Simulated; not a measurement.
# Bi2Te2PbS2: guest atoms put in

This session takes Bi2Te2PbS2 and sets out to relax the crystal, test it as a host for Na and put H on empty sites and find the uptake energy and the swelling.

A COD entry behind a cell of this session may itself be a prediction, so a difference from it is no test against experiment.

Program: an electronic-structure code. Level of theory: DFT r2SCAN, scalar-relativistic, plane waves, PAW. These are calculated values, not measurements.

## Step 1: The system as given

It takes space group R-3m (No. 166, trigonal). The conventional cell has a = 4.270 Å, b = 4.270 Å, c = 40.413 Å, α = 90.00°, β = 90.00°, γ = 120.00°. Bi (site symmetry 3m) is surrounded by 3 S at 3.02 Å and 3 Te at 3.04 Å. Te (site symmetry 3m) has 3 Bi at 3.04 Å as nearest neighbours. Pb (site symmetry -3m) has 6 S at 2.99 Å as nearest neighbours. S (site symmetry 3m) is surrounded by 3 Pb at 2.99 Å and 3 Bi at 3.02 Å.

Structure file:

```
Bi Te Pb S
1.0
     2.13505    1.23267   13.47096
    -2.13505    1.23267   13.47096
     0.00000   -2.46534   13.47096
Bi Te Pb S
2 2 1 2
Direct
  0.58139 0.58139 0.58139
  0.41861 0.41861 0.41861
  0.87066 0.87066 0.87066
  0.12934 0.12934 0.12934
  0.00000 0.00000 0.00000
  0.29134 0.29134 0.29134
  0.70866 0.70866 0.70866
```

The structure comes from the Crystallography Open Database.

## Step 2: A first look at the start

Input file input.yaml:

```yaml
crystal:
  lattice:
    - [2.13505, 1.2326716922, 13.4709566667]
    - [-2.13505, 1.2326716922, 13.4709566667]
    - [0.0, -2.4653433845, 13.4709566667]
  atoms:
    - { symbol: Bi, position: [0.58139, 0.58139, 0.58139] }
    - { symbol: Bi, position: [0.41861, 0.41861, 0.41861] }
    - { symbol: Te, position: [0.87066, 0.87066, 0.87066] }
    - { symbol: Te, position: [0.12934, 0.12934, 0.12934] }
    - { symbol: Pb, position: [0.0, 0.0, 0.0] }
    - { symbol: S, position: [0.29134, 0.29134, 0.29134] }
    - { symbol: S, position: [0.70866, 0.70866, 0.70866] }
basis:
  ecutwfc: 500
kpoints:
  mp_grid: { grid: [6, 6, 6] }
hamiltonian:
  xc: r2scan
scf:
  occupations: { method: gaussian, width: 0.1 }
output:
  forces: true
  stress: true
  eigenvalues: true
```

Started as:

```sh
dft run input.yaml --threads 2 --pin off --max-ram 5120MiB --backend cpu --events-out ev --progress --plain --runs-dir out
```

What it wrote (excerpt; [...] marks lines left out):

```text
[...]
SCF converged after 8 iterations
Free energy (F): -52547.214627 eV
[...]
E sigma→0 (E₀):  -52547.214627 eV
Entropy (-TS):   -0.000000 eV (-0.000 meV/atom)
Fermi energy:    8.537107 eV
[...]
--- Forces (eV/Å), atoms counted from 1 ---
  atom   1  Bi     0.00000000     0.00000000    -0.08615064
  atom   2  Bi     0.00000000    -0.00000000     0.08615064
  atom   3  Te     0.00000000    -0.00000000     0.18412334
  atom   4  Te     0.00000000     0.00000000    -0.18412334
  atom   5  Pb    -0.00000000     0.00000000    -0.00000000
  atom   6  S      0.00000000    -0.00000000     0.04841019
  atom   7  S      0.00000000     0.00000000    -0.04841019
[...]
--- Stress (GPa, compression-positive) ---
        0.071015       0.000000       0.000000
        0.000000       0.071015      -0.000000
        0.000000      -0.000000       0.320958
  P = ⅓ Tr σ = 0.1543 GPa (1.543 kbar)
--- Band table (eV; the first three rows and the last of 32) ---
[...]
```

It took 16 s on 2 threads of Intel Xeon Platinum 8488C (Sapphire Rapids), shared host; peak memory 1.2 GiB.

From the probe: pressure 0.2 GPa, largest force 0.18 eV/Å, gap on this mesh 0.58 eV. The gap decides the next run's mesh: 12×12×12 points and a smearing of 0.02 eV.

(Continued in part 2 of 3.)
